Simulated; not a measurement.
La3TlC and its elements, a formation energy from the elements

Program: the Python package of the program (0.2.0).

Contents of `la3tlc_la3tlc.xyz`:
```text
5
Lattice="5.24077264 0.0 0.0 0.0 5.24077264 0.0 0.0 0.0 5.24077264" Properties=species:S:1:pos:R:3 pbc="T T T"
La    2.62038632    0.00000000    2.62038632
La    0.00000000    2.62038632    2.62038632
La    2.62038632    2.62038632    0.00000000
Tl    0.00000000    0.00000000    0.00000000
C     2.62038632    2.62038632    2.62038632
```

Contents of `la3tlc_la.vasp`:
```text
La
1.0
   3.77000000    0.00000000    0.00000000
  -1.88500000    3.26491577    0.00000000
   0.00000000    0.00000000   12.15900000
La
4
Direct
   0.00000000    0.00000000    0.00000000
   0.00000000    0.00000000    0.50000000
   0.33333333    0.66666667    0.75000000
   0.66666667    0.33333333    0.25000000
```

Input file `la3tlc_tl.extxyz`:
```text
2
Lattice="3.456 0.0 0.0 -1.728 2.9929838 0.0 0.0 0.0 5.525" Properties=species:S:1:pos:R:3 pbc="T T T"
Tl   -0.00000000    1.99532253    1.38125000
Tl    1.72800000    0.99766127    4.14375000
```

The script reads `la3tlc_c.cif`:
```cif
data_C
_cell_length_a 3.635000
_cell_length_b 3.635000
_cell_length_c 3.635000
_cell_angle_alpha 39.49000
_cell_angle_beta 39.49000
_cell_angle_gamma 39.49000
_symmetry_space_group_name_H-M 'P 1'
_symmetry_Int_Tables_number 1
loop_
_symmetry_equiv_pos_as_xyz
'x, y, z'
loop_
_atom_site_label
_atom_site_type_symbol
_atom_site_fract_x
_atom_site_fract_y
_atom_site_fract_z
C1 C    0.836000    0.836000    0.836000
C2 C    0.164000    0.164000    0.164000
```

The cells in order, each with its output:

**Cell 1**
```python
from collections import Counter

import dft
from ase.io import read
import numpy as np
```

**Cell 2**
```python
def ground_state(name, crystal):
    calc = (
        crystal.calculation()
        .functional("pbesol")
        .scf(tolerance=1e-07)
        .basis(460)  # plane waves up to this kinetic energy
        .kpoints(spacing=0.27)  # sampling of the Brillouin zone
        .occupations("cold", width=0.05)  # fractional filling near the Fermi level
        .stress()
    )
    calc = calc.relax(force_tolerance=0.01, max_steps=40, cell=True)
    return calc.run()
```

**Cell 3**
```python
def counts(outcome):
    return Counter(site.symbol for site in outcome.lattice.sites)
```

**Cell 4**
```python
def formation_energy(outcome, mu):
    n = counts(outcome)
    return (outcome.report["energy_sigma0_ev"] - sum(k * mu[element] for element, k in n.items())) / sum(n.values())
```

**Cell 5**
```python
def volume_per_atom(outcome):
    return abs(np.linalg.det(outcome.lattice.cell_ang)) / len(outcome.lattice.sites)
```

**Cell 6**
```python
phases = {}
la3tlc = dft.Crystal.from_extxyz("la3tlc_la3tlc.xyz")
phases["La3TlC"] = la3tlc
atoms = read("la3tlc_la.vasp", format="vasp")
la = dft.Crystal.from_ase(atoms)
phases["La"] = la
tl = dft.Crystal.from_extxyz("la3tlc_tl.extxyz")
phases["Tl"] = tl
atoms = read("la3tlc_c.cif")
c = dft.Crystal.from_ase(atoms)
phases["C"] = c
```

**Cell 7**
```python
done = {name: ground_state(name, crystal) for name, crystal in phases.items()}
```
Output:
```text
DeckWarning: relax.cell: scf.convergence.dr2_threshold = 1e-7 eV (the SCF's general default) is looser than the 5e-10 eV advised for a relaxation that steers and ends on the stress (1e-10 eV for each [...]
DeckWarning: relax.cell: scf.convergence.dr2_threshold = 1e-7 eV (the SCF's general default) is looser than the 4e-10 eV advised for a relaxation that steers and ends on the stress (1e-10 eV for each [...]
DeckWarning: relax.cell: scf.convergence.dr2_threshold = 1e-7 eV (the SCF's general default) is looser than the 2e-10 eV advised for a relaxation that steers and ends on the stress (1e-10 eV for each [...]
```

**Cell 8**
```python
# chemical potentials of the elements at zero temperature
references = {"La": "La", "Tl": "Tl", "C": "C"}
mu = {element: done[name].report["energy_sigma0_ev"] / len(done[name].lattice.sites) for element, name in references.items()}

target = done["La3TlC"]
heat = formation_energy(target, mu)
n = counts(target)
print("cell content:", dict(n), " volume", round(volume_per_atom(target), 3), "A^3/atom")
print("formation energy", round(heat, 4), "eV/atom,", round(heat * sum(n.values()), 4), "eV per cell")
print("bound against the elements" if heat < 0 else "unbound against the elements")
```
Output:
```text
cell content: {<Element.LA: 'La'>: 3, <Element.TL: 'Tl'>: 1, <Element.C: 'C'>: 1}  volume 27.461 A^3/atom
formation energy -0.2922 eV/atom, -1.4611 eV per cell
bound against the elements
```

Reading the output:
- For the metals among these phases the mesh is modest: differences between phases can be off by up to 40 meV an atom.
- Spin-orbit coupling, which matters for elements this heavy, is left out.
- The cells come from databases of deposited and of computed structures, and not all need be stable phases.
- Warnings are shown shortened and without file and line.
- The compound is the structure given, not necessarily its lowest; energies are at zero temperature, with no correction for gases. A semilocal functional's error on such energies is often 0.05 to 0.1 eV an atom, and 0.1 to 0.3 eV against gases such as O2 or F2.
- The whole script took 54 s on 1 thread of Arm Neoverse V2, with other jobs on the host, peak memory 0.57 GiB.

(Lines on the test bed's own set-up are left out of the output.)
